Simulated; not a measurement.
TaTi3:

```
Ta Ti
1.0
     4.13305    0.00000    0.00000
     0.00000    4.13305    0.00000
     0.00000    0.00000    4.13305
Ta Ti
1 3
Direct
  0.00000 0.00000 0.00000
  0.50000 0.50000 0.00000
  0.50000 0.00000 0.50000
  0.00000 0.50000 0.50000
```

The cell comes from a database or a generator and needn't be the stable form of this composition.

Base run:

| Property | Result |
| --- | --- |
| Program | unnamed code |
| Functional | LDA |
| Potentials or basis | all-electron LAPW, scalar-relativistic |
| Cutoff | 211 eV |
| Density cutoff | 845 eV |
| Basis error allowed | 0.002 eV/atom |
| k mesh | 7 × 7 × 7 |
| Occupations | fermi-dirac, width 0.05 eV |
| Spin | no spin polarisation |

Its results: pressure -9.3 GPa.

The run is repeated on the same cell with these changes: functional from LDA to PBEsol. What comes out?

Pressure -4.9 GPa.

PBEsol binds less tightly than LDA, so the same cell stands under more pressure.

Not every run made on this cell is shown here.

Wall-clock times with 4 atoms in the input: LDA band structure, 18 s; PBEsol band structure, 18 s. They ran on 2 threads of Arm Neoverse V1. Each time covers all that its run computed. The hosts were shared, so the times are rough. The program was a development build.
